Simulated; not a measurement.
# Ag: response to strain, part 2 of 2

Ag is deformed so: equal xx and yy strain of -1 %. What stress and forces result, by LAPW, PAW and all-electron datasets made for the crystal?

DFT LDA; a database cell (COD). «Crystal datasets» are all-electron PAW datasets made for this crystal. The steps go on from the part before.

## (5) Datasets made for this crystal

input.yaml

```yaml
crystal:
  lattice:
    - [2.8573369195, 0.0, 0.0]
    - [-1.4286684598, 2.4745263596, 0.0]
    - [0.0, 0.0, 10.0]
  atoms:
    - { symbol: Ag, position: [0.3333333333, 0.6666666667, 0.25] }
    - { symbol: Ag, position: [0.6666666667, 0.3333333333, 0.75] }
    - { symbol: Ag, position: [0.0, 0.0, 0.0] }
    - { symbol: Ag, position: [0.0, 0.0, 0.5] }
kpoints:
  mp_grid: { grid: [14, 14, 4] }
scf:
  occupations: { method: fermi_dirac, width: 0.08 }
hamiltonian:
  xc: lda
  pseudopotentials: { kind: all_electron, datasets: crystal }
output:
  forces: true
  stress: true
  eigenvalues: true
  efg: { contact_densities: true }
```

The run is started by

```
$ dft run input.yaml --threads 1 --pin off --max-ram 6144MiB --backend cpu --events-out ev --progress --plain --runs-dir out
```

Standard output:

```text
hamiltonian.pseudopotentials.datasets: crystal makes datasets for this crystal and solves the spheres of its atoms anew in each pass: cutoff 260.0 eV, the density's 1040.0 eV; for an error of 0.50 meV an atom under PBE, 2.0 meV for the cell; an energy difference from a run of another recipe may be off by several times the error for the cell, under r2SCAN by more, where some 0.1 meV an atom stays at smaller errors; Ag in spheres of 1.376 Å, 11 of its electrons in bands, 8 on its site; only band paths and densities of states list, in semicore columns, the levels of the semicore shells that are solved separately: 4s of Ag, 4p of Ag
Ag: output.efg is read without spin–orbit coupling, which moves field gradients at and beside such atoms by some per cent and up to a factor of two; PAW files take it under magnetization.noncollinear and magnetization.spin_orbit
Engine: dft
Pseudopotentials: kind: all_electron
Pseudopotential: Ag, paw, valence charge 19, recommended cutoff 260 eV (normal), Koelling and Harmon's equation, gaussian nucleus
Functional definition: SPW92
  exchange = slater_x
  correlation = pw_c
Crystal: 4 atoms, lattice volume = 70.706 Å³
Basis set: ecut = 260 eV, 687 PW (Γ)
Bands: 27, of which v1, the nominal top of the filled ones, is band 22 counted from 1 (21 counted from 0)
Symmetry: 24 space group operations
Space group: P63/mmc (ITA 194), of the structure as read, at distance tolerance 4.1e-5 Å
k-points: 72 of 784
Non-local potential: Ag, projectors of the file, l = 0: 1, l = 1: 1, l = 2: 2
PAW form: soft (Blöchl's): semilocal exchange-correlation on the pseudo side does not see the compensation charge
PAW one-centre angular grid: Ag, 590 points (default); XC on its mesh's 1875 points in the sphere
Initial density: superposition of atomic densities (neutral atoms: chi_scale 0, normalization atom)
Initial wavefunctions: pseudopotential atomic-orbital guess
Functional: x = slater, c = lda
iter 1 solved again at ethr=1.34e-2 eV; its pass at ethr=1.00e-1 eV (dr2=5.91e0 eV) is discarded
SCF iter   1: F=—  HF=-578097.551767 eV  |F-HF|=—  |Δ(HF+E_count)|=         —  Δρ=9.08e-2  dr2=5.94e0  ethr=1.34e-2  ⟨swp⟩=2.5  Hψ=9667  notcnv=0
preconditioner: auto → none  [metal: Δε(μ)=0.083 eV  Ē_g=8.337 eV  σ=0.080 eV  W_gap=0.24  n_scr=8 (ndim 8)  ℏωp=29.3 eV  f_vac=0.000  D(μ)=1.57/eV (n_scr^D=6)  sad-step TF]
SCF iter   2: F=—  HF=-578096.332068 eV  |F-HF|=—  |Δ(HF+E_count)|=    1.22e0  Δρ=3.59e-2  dr2=1.03e0  ethr=1.34e-2  ⟨swp⟩=2.0  Hψ=3888  notcnv=0
iter 3 solved again at ethr=1.22e-5 eV; its pass at ethr=2.33e-3 eV (dr2=5.36e-3 eV) is discarded
SCF iter   3: F=—  HF=-578095.827683 eV  |F-HF|=—  |Δ(HF+E_count)|=   5.04e-1  Δρ=3.13e-3  dr2=4.99e-3  ethr=1.22e-5  ⟨swp⟩=3.1  Hψ=9447  notcnv=0  defer=2
SCF iter   4: F=—  HF=-578095.880282 eV  |F-HF|=—  |Δ(HF+E_count)|=   5.26e-2  Δρ=7.02e-3  dr2=3.10e-2  ethr=1.13e-5  ⟨swp⟩=3.8  Hψ=5769  notcnv=0
SCF iter   5: F=—  HF=-578095.882001 eV  |F-HF|=—  |Δ(HF+E_count)|=   1.72e-3  Δρ=2.07e-3  dr2=5.89e-3  ethr=1.13e-5  ⟨swp⟩=3.2  Hψ=5495  notcnv=0
SCF iter   6: F=—  HF=-578095.885795 eV  |F-HF|=—  |Δ(HF+E_count)|=   3.79e-3  Δρ=1.09e-3  dr2=1.51e-3  ethr=1.13e-5  ⟨swp⟩=3.0  Hψ=5021  notcnv=0
SCF iter   7: F=—  HF=-578095.885470 eV  |F-HF|=—  |Δ(HF+E_count)|=   3.24e-4  Δρ=2.41e-4  dr2=6.53e-5  ethr=3.42e-6  ⟨swp⟩=3.0  Hψ=4132  notcnv=0
SCF iter   8: F=—  HF=-578095.885454 eV  |F-HF|=—  |Δ(HF+E_count)|=   1.69e-5  Δρ=4.71e-5  dr2=1.22e-6  ethr=1.48e-7  ⟨swp⟩=3.0  Hψ=3823  notcnv=0
SCF iter   9: F=—  HF=-578095.885454 eV  |F-HF|=—  |Δ(HF+E_count)|=   1.35e-7  Δρ=9.77e-6  dr2=1.79e-7  ethr=2.77e-9  ⟨swp⟩=3.0  Hψ=4426  notcnv=0
SCF iter  10: F=—  HF=-578095.885454 eV  |F-HF|=—  |Δ(HF+E_count)|=   5.61e-8  Δρ=2.14e-6  dr2=1.02e-8  ethr=4.06e-10  ⟨swp⟩=2.7  Hψ=3644  notcnv=0
SCF iter  11: F=-578095.885461 eV  HF=-578095.885461 eV  |F-HF|=2.18e-8  |Δ(HF+E_count)|=   6.90e-6  Δρ=1.02e-5  dr2=8.63e-9  ethr=2.33e-11  ⟨swp⟩=3.2  Hψ=5186  notcnv=0
SCF 1 converged in 11 iterations: F = -578095.885479 eV  dr2 = 8.63e-9
  Residual-converged pass: ⟨swp⟩=1.7  Hψ=2226  notcnv=0  max |occ|·‖R‖ = 6.6e-6 eV (tolerance 6.7e-6 eV)  dr2=8.63e-9  dr2_onsite=4.46e-8  max |Δocc| = 1.1e-10
SCF converged after 11 iterations
Free energy (F): -578095.885479 eV
Harris-Foulkes:  -578095.885479 eV  (|F-HF|=2.18e-8)
Internal energy: -578095.857442 eV  (E = F + TS)
E sigma→0 (E₀):  -578095.871461 eV
Entropy (-TS):   -0.028037 eV (-7.009 meV/atom)
Past the cutoff: the bands carry plane waves up to 1.75 times it, of which those up to 1.5 times it add -0.000644 eV an atom, each by itself; the spheres take 0.000601 eV an atom off the energy for waves past 1.75 times it
By the cutoff:   a pressure is off by up to 0.011 GPa (1.2 times the spheres' own share and the shells' term, over an atom's volume, and 0.004 GPa: a bound that held against runs at twice the plane waves)
Past the cutoffs: a stress includes 0.0013 GPa for waves and charges beyond them, in addition to the slope of what the spheres take
In the spheres:  the bands' charges fall short by 8.1e-7 e at most (sound up to 1e-3), those of shells solved beside the bands by 2.8e-7 e (sound up to 5e-4)
Fermi energy:    17.502089 eV
--- Per-component energies (eV) ---
  The terms above E_closure are by the made datasets' own strengths, without shells solved beside the bands.
--- Forces (eV/Å), atoms counted from 1 ---
  atom   1  Ag    -0.00000000     0.00000000     0.00000000
  atom   2  Ag     0.00000000    -0.00000000     0.00000000
  atom   3  Ag     0.00000000    -0.00000000    -0.00000000
  atom   4  Ag     0.00000000    -0.00000000     0.00000000
  max |Σ_I F_I| component: 2.89e-18 eV/Å
--- Stress (GPa, compression-positive) ---
       -7.975177      -0.000000       0.000000
       -0.000000      -7.975177       0.000000
        0.000000       0.000000     -12.883228
  P = ⅓ Tr σ = -9.6112 GPa (-96.112 kbar)
  It holds what live shells' own plane waves past their cutoff add
--- PAW observables at the nuclei: V_zz in 10²¹ V/m², potentials from the cell's mean, atoms counted from 1 ---
  atom   1  Ag V_zz =    +0.703276   η = 0.0000   by run symmetry: allowed
            electrostatic potential = -7478.001793 V   contact ρ = 944530.519257 e/Å³
  atom   2  Ag V_zz =    +0.703276   η = 0.0000   by run symmetry: allowed
            electrostatic potential = -7478.001793 V   contact ρ = 944530.519257 e/Å³
  atom   3  Ag V_zz =    +0.569382   η = 0.0000   by run symmetry: allowed
            electrostatic potential = -7477.996557 V   contact ρ = 944530.636448 e/Å³
  atom   4  Ag V_zz =    +0.569382   η = 0.0000   by run symmetry: allowed
            electrostatic potential = -7477.996557 V   contact ρ = 944530.636448 e/Å³
--- Band table (eV; the first three rows and the last of 72) ---
  k-point 0: bands = ["9.9286", "11.1136", "11.1169", "11.2686", "12.6325", "12.9276", "12.9276", "12.9599", "12.9599", "13.0043", "13.0066", "13.0595", "13.0595", "13.1006", "13.1006", "13.8559", "13.8559", "14.1453", "14.1453", "14.2502", "14.2502", "14.5717", "14.5717", "16.7339", "19.9931"]
  k-point 1: bands = ["10.0325", "10.7445", "11.2799", "11.2808", "12.6222", "12.6804", "12.9394", "12.9394", "12.9678", "12.9678", "13.0496", "13.0496", "13.0845", "13.0845", "13.7489", "13.8858", "13.8858", "14.0645", "14.0645", "14.3387", "14.3387", "14.5404", "14.5404", "16.0323", "20.8848"]
  k-point 2: bands = ["10.3275", "10.3275", "11.3005", "11.3005", "12.6120", "12.6120", "12.9644", "12.9644", "12.9644", "12.9644", "13.0531", "13.0531", "13.0531", "13.0531", "13.9628", "13.9628", "13.9628", "13.9628", "14.4549", "14.4549", "14.4549", "14.4549", "14.8303", "14.8303", "22.6623"]
  k-point 71: bands = ["12.0439", "12.0439", "12.2977", "12.2977", "12.4394", "12.4394", "12.6434", "12.6434", "13.0094", "13.0094", "13.0460", "13.0460", "13.5207", "13.5207", "13.8631", "13.8631", "14.4177", "14.4177", "14.5595", "14.5595", "20.6428", "20.6428", "20.9700", "20.9700", "22.6306"]
```

It took 27 s on 1 thread of Arm Neoverse V1, shared host; peak memory 0.68 GiB.

This run gives: pressure -9.61 GPa; no gap; Vzz Ag1 0.70 (η = 0.00), Ag3 0.57 (η = 0.00) (10²¹ V/m²).

## (6) Stress and forces compared

Stress (GPa, compression positive):

| method | xx | yy | zz | yz | xz | xy |
| --- | --- | --- | --- | --- | --- | --- |
| LAPW | -7.98 | -7.98 | -12.89 | 0.00 | 0.00 | 0.00 |
| PAW | -7.97 | -7.97 | -12.89 | 0.00 | 0.00 | 0.00 |
| crystal datasets | -7.98 | -7.98 | -12.88 | 0.00 | 0.00 | 0.00 |

| method | pressure (GPa) | Vzz Ag1 (10²¹ V/m²) | Vzz Ag3 (10²¹ V/m²) | SCF cycles, all passes |
| --- | --- | --- | --- | --- |
| LAPW | -9.61 | – | – | 9 |
| PAW | -9.61 | 0.68 | 0.55 | 7 |
| crystal datasets | -9.61 | 0.70 | 0.57 | 11 |

## (7) Results

The summary covers parts 1 to 2.

| quantity | value |
| --- | --- |
| pressure | LAPW -9.61, PAW -9.61, crystal datasets -9.61 GPa |
| largest shear or deviatoric stress (LAPW) | 3.27 GPa |

The largest part of the stress beyond the pressure is 3.27 GPa in size, in the zz component; the atoms are carried along and not relaxed. No run of the undeformed cell stands beside it, so the pressure holds what the given cell had before the change. PAW: stress within 0.01 GPa of LAPW. Crystal datasets: stress within 0.01 GPa of LAPW.
